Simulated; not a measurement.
**BH3Br (doublet): correlated methods under varied settings at distance Br1–H2 along a hydrogen transfer = 1.321 Å**

Aim: run BH3Br (doublet) at one geometry under a spread of methods and options, and see what each costs and gives.

Method: the settings change from run to run; program: unnamed code, Gaussian basis.

8 further runs of the same task are left out: 2 for a mislabelled method, 6 that didn't finish.

### Step 1. The system

The geometry derives from fragments relaxed apart (PBE0/def2-TZVP) and kept rigid, so it is no stationary point. A hydrogen atom is moved between rigid fragments. No spin-orbit coupling is included. The filled d shell of Br may be among the frozen orbitals whatever the setting's name suggests; the logs give the count.

5 atoms, charge 0, spin multiplicity 2.

Atoms are counted from 1 here; the program's logs count them from 0.

Bond lengths: Br1–H2 1.321 Å, B3–H4 1.191 Å, B3–H5 1.191 Å. Angles: H4–B3–H5 129.4°.

Coordinates:

```xyz
5

Br   -0.4742    0.0000    0.0000
H     0.8468    0.0000    0.0000
B     2.8078    0.0000    0.0000
H     3.3168    0.0000    1.0770
H     3.3168    0.0000   -1.0770
```

### Step 2. MP2 on UHF/cc-pVDZ

Contents of in.yaml:

```yaml
crystal:
  periodic: [false, false, false]
  atoms:
    - {symbol: Br, position_ang: [-0.474249, 0.000000, 0.000000]}
    - {symbol: H, position_ang: [0.846751, 0.000000, 0.000000]}
    - {symbol: B, position_ang: [2.807751, 0.000000, 0.000000]}
    - {symbol: H, position_ang: [3.316824, 0.000000, 1.077008]}
    - {symbol: H, position_ang: [3.316824, 0.000000, -1.077008]}
basis:
  gaussian: {orbitals: cc-pVDZ}
magnetization: {spin_polarized: true, initial_magnetization: 1}
correlation: {method: mp2, electrons: outside_noble_gas}
scf: {lower_state_search: light}
```

Started as:

```
$ dft run in.yaml --threads 1 --pin off --events-out ev --progress --plain --max-ram 2393MiB
```

The log of the run:

```text
Functional definition: HF
  name "HF"
  cite "Fock, Z. Phys. 61, 126 (1930) doi:10.1007/BF01340294"
  parent pbe
  exchange = exact_x
  correlation = 0
578 factors; integrals over basis functions are off by at most 1.7e-3 eV
mean field evaluation 1: about -70713.2848 eV, gradient 1.0e1 eV
mean field evaluation 2: about -70713.2963 eV, gradient 1.0e1 eV
mean field evaluation 4: about -70714.4468 eV, gradient 1.4e0 eV
mean field evaluation 8: about -70714.4835 eV, gradient 6.4e-4 eV
mean field evaluation 16: about -70714.4794 eV, gradient 3.9e-1 eV
mean field -70714.48351697 eV, -2598.7093372502 hartree, gradient 1.9e-6 eV, S^2 0.756288; 2 other end points of the search recorded, 0 dependent functions left out
15 core orbitals not correlated: weight in the atoms' cores, before any rotation towards them, 1.000 or more for the frozen orbitals, at most 0.000 for the correlated occupied ones
reference -70714.48351697 eV, -2598.7093372502 hartree; 7, 6 occupied and 34, 35 virtual orbitals, 578 factors
second order -5.36287002 eV of doubles, -0.00000000 eV of singles
Total energy: -70719.84638699 eV, -2598.9064190884 hartree
```

Wall time 0.9 s (1 thread of Arm Neoverse V1, shared host).

From the report: ⟨S²⟩ of the determinant 0.756 (pure doublet: 0.75).

### Step 3. HF/cc-pVDZ

Changes to in.yaml since step 2:

```diff
@@ -10,4 +10,5 @@
   gaussian: {orbitals: cc-pVDZ}
-magnetization: {spin_polarized: true, initial_magnetization: 1}
-correlation: {method: mp2, electrons: outside_noble_gas}
-scf: {lower_state_search: light}
+magnetization: {spin_polarized: false, initial_magnetization: 1}
+hamiltonian: {xc: hf}
+accuracy: high
+output: {forces: true, orbitals: {seedname: orbitals}}
```

Launched as before.

The log of the run:

```text
Functional definition: HF
  name "HF"
  cite "Fock, Z. Phys. 61, 126 (1930) doi:10.1007/BF01340294"
  parent pbe
  exchange = exact_x
  correlation = 0
1115 factors; integrals over basis functions are off by at most 4.8e-9 eV
mean field evaluation 1: about -70713.2764 eV, gradient 1.3e1 eV
mean field evaluation 2: about -70713.2990 eV, gradient 1.3e1 eV
mean field evaluation 4: about -70714.4090 eV, gradient 1.4e0 eV
mean field evaluation 8: about -70714.4295 eV, gradient 2.4e-3 eV
mean field evaluation 16: about -70660.1868 eV, gradient 6.0e1 eV
mean field evaluation 32: about -70712.9776 eV, gradient 6.3e-1 eV
mean field -70714.42948294 eV, -2598.7073515361 hartree, gradient 1.1e-8 eV, S^2 0.750000; 0 other end points of the search recorded, 0 dependent functions left out
the calculation of the forces begins
reference -70714.42948294 eV, -2598.7073515361 hartree; 22, 21 occupied and 34, 35 virtual orbitals, 1115 factors
Total energy: -70714.42948294 eV, -2598.7073515361 hartree
Atom 0 at    -0.474249     0.000000     0.000000 Å, force    -4.407749     0.000000    -0.000000 eV/Å
Atom 1 at     0.846751     0.000000     0.000000 Å, force     3.569656    -0.000000     0.000000 eV/Å
Atom 2 at     2.807751     0.000000     0.000000 Å, force     0.740175     0.000000    -0.000000 eV/Å
Atom 3 at     3.316824     0.000000     1.077008 Å, force     0.048959     0.000000     0.030027 eV/Å
Atom 4 at     3.316824     0.000000    -1.077008 Å, force     0.048959    -0.000000    -0.030027 eV/Å
Dipole moment:     0.440595     0.000000     0.000000 e Å
```

It took 2.4 s on 1 thread of Arm Neoverse V1, shared host.

### Step 4. CCSD on UHF/6-31G*

Changes to in.yaml since step 3:

```diff
@@ -9,6 +9,5 @@
 basis:
-  gaussian: {orbitals: cc-pVDZ}
-magnetization: {spin_polarized: false, initial_magnetization: 1}
-hamiltonian: {xc: hf}
-accuracy: high
-output: {forces: true, orbitals: {seedname: orbitals}}
+  gaussian: {orbitals: "6-31G*"}
+magnetization: {spin_polarized: true, initial_magnetization: 1}
+correlation: {method: ccsd, electrons: outside_noble_gas}
+scf: {lower_state_search: full}
```

The command is unchanged.

The log of the run:

```text
Functional definition: HF
  name "HF"
  cite "Fock, Z. Phys. 61, 126 (1930) doi:10.1007/BF01340294"
  parent pbe
  exchange = exact_x
  correlation = 0
566 factors; integrals over basis functions are off by at most 6.5e-4 eV
mean field evaluation 1: about -70705.3308 eV, gradient 1.1e1 eV
mean field evaluation 2: about -70705.3463 eV, gradient 1.1e1 eV
mean field evaluation 4: about -70706.5903 eV, gradient 1.8e0 eV
mean field evaluation 8: about -70706.6331 eV, gradient 2.8e-1 eV
mean field evaluation 16: about -70705.3309 eV, gradient 1.1e1 eV
mean field evaluation 32: about -70672.0298 eV, gradient 3.2e1 eV
mean field evaluation 64: about -70705.1829 eV, gradient 5.0e-1 eV
mean field -70706.63473881 eV, -2598.4208999728 hartree, gradient 2.6e-6 eV, S^2 0.755661; 5 other end points of the search recorded, 0 dependent functions left out
determinant -70706.63473881 eV, -2598.4208999728 hartree, with singles and doubles -70712.26443359 eV, -2598.6277874401 hartree
determinant -70705.18511286 eV, -2598.3676272020 hartree, with singles and doubles -70710.96831724 eV, -2598.5801560427 hartree
15 core orbitals not correlated: weight in the atoms' cores, before any rotation towards them, 1.000 or more for the frozen orbitals, at most 0.000 for the correlated occupied ones
reference -70706.63473881 eV, -2598.4208999728 hartree; 7, 6 occupied and 34, 35 virtual orbitals, 566 factors
second order -4.81613959 eV of doubles, -0.00000000 eV of singles
cycle   1  -5.62586488 eV  change   -1.7e-1 eV  update   1.4e-2
cycle   2  -5.63733113 eV  change   -1.1e-2 eV  update   4.2e-3
cycle   3  -5.64000078 eV  change   -2.7e-3 eV  update   1.4e-3
cycle   4  -5.64077545 eV  change   -7.7e-4 eV  update   5.4e-4
cycle   5  -5.64093738 eV  change   -1.6e-4 eV  update   1.8e-4
cycle   6  -5.64095818 eV  change   -2.1e-5 eV  update   5.4e-5
cycle   7  -5.64095893 eV  change   -7.5e-7 eV  update   1.8e-5
cycle   8  -5.64095732 eV  change    1.6e-6 eV  update   7.1e-6
Total energy: -70712.27569613 eV, -2598.6282013309 hartree
```

Wall time 2.6 s (1 thread of Arm Neoverse V1, shared host).

From the report: ⟨S²⟩ of the determinant 0.756 (pure doublet: 0.75); correlation -5.6410 eV; T1 0.009; largest double amplitude 0.05.

### Step 5. CCSD(T) on ROHF/6-31G*

Changes to in.yaml since step 4:

```diff
@@ -10,4 +10,3 @@
   gaussian: {orbitals: "6-31G*"}
-magnetization: {spin_polarized: true, initial_magnetization: 1}
-correlation: {method: ccsd, electrons: outside_noble_gas}
-scf: {lower_state_search: full}
+magnetization: {spin_polarized: false, initial_magnetization: 1}
+correlation: {method: ccsd_t, electrons: valence}
```

Same command.

The log of the run:

```text
Functional definition: HF
  name "HF"
  cite "Fock, Z. Phys. 61, 126 (1930) doi:10.1007/BF01340294"
  parent pbe
  exchange = exact_x
  correlation = 0
566 factors; integrals over basis functions are off by at most 6.5e-4 eV
mean field evaluation 1: about -70705.3355 eV, gradient 1.4e1 eV
mean field evaluation 2: about -70705.3508 eV, gradient 1.4e1 eV
mean field evaluation 4: about -70706.5638 eV, gradient 2.0e0 eV
mean field evaluation 8: about -70706.5866 eV, gradient 1.3e-1 eV
mean field evaluation 16: about -70706.5586 eV, gradient 5.2e-1 eV
mean field evaluation 32: about -70705.0528 eV, gradient 5.7e-2 eV
mean field -70706.58669039 eV, -2598.4191342260 hartree, gradient 7.5e-6 eV, S^2 0.750000; 3 other end points of the search recorded, 0 dependent functions left out
mean field evaluation 64: about -70706.6347 eV, gradient 1.3e-4 eV
determinant -70706.58669039 eV, -2598.4191342260 hartree, with singles and doubles -70715.94681414 eV, -2598.7631124294 hartree
determinant -70705.05282021 eV, -2598.3627655366 hartree, with singles and doubles -70714.63866130 eV, -2598.7150386993 hartree
10 core orbitals not correlated: weight in the atoms' cores, before any rotation towards them, 1.000 or more for the frozen orbitals, at most 0.000 for the correlated occupied ones
reference -70706.58669039 eV, -2598.4191342260 hartree; 12, 11 occupied and 34, 35 virtual orbitals, 566 factors
second order -8.82168679 eV of doubles, -0.02842500 eV of singles
cycle   1  -9.35964631 eV  change    4.8e-4 eV  update   2.5e-4
cycle   2  -9.35972241 eV  change   -7.6e-5 eV  update   1.4e-4
cycle   3  -9.35969712 eV  change    2.5e-5 eV  update   8.0e-5
cycle   4  -9.35967068 eV  change    2.6e-5 eV  update   2.2e-5
perturbative correction -0.13080407 eV, -0.0048069608 hartree
Total energy: -70716.07716514 eV, -2598.7679027402 hartree
```

Wall time 5.5 s (1 thread of Arm Neoverse V1, shared host).

From the report: correlation -9.4905 eV; T1 0.009; largest double amplitude 0.05.

### Step 6. The runs in one table

Where basis and cores are those of an earlier UCCSDT(Q)/cc-pVDZ run (-70720.8973 eV), and the state is the same kind, the miss against it is given.

```
                 level         correlated  functions  energy (eV)  from UCCSDT(Q) (meV)   time
    MP2 on UHF/cc-pVDZ  outside noble gas         56  -70719.8464                1050.9  0.9 s
            HF/cc-pVDZ                            56  -70714.4295                6467.8  2.4 s
    CCSD on UHF/6-31G*  outside noble gas         56  -70712.2757                        2.6 s
CCSD(T) on ROHF/6-31G*            valence         56  -70716.0772                        5.5 s
```

### Step 7. Results

```
quantity                          value
    runs                              4
quickest      MP2 on UHF/cc-pVDZ, 0.9 s
 slowest  CCSD(T) on ROHF/6-31G*, 5.5 s
```

In words: Total energies in different bases, with other cores or another treatment of relativity can't be set against each other. CCSD(T) on ROHF/6-31G* took 6 times as long as MP2 on UHF/cc-pVDZ; the jobs differ in more than the method. Hartree-Fock, CASSCF and CASCI lack dynamic correlation by design.
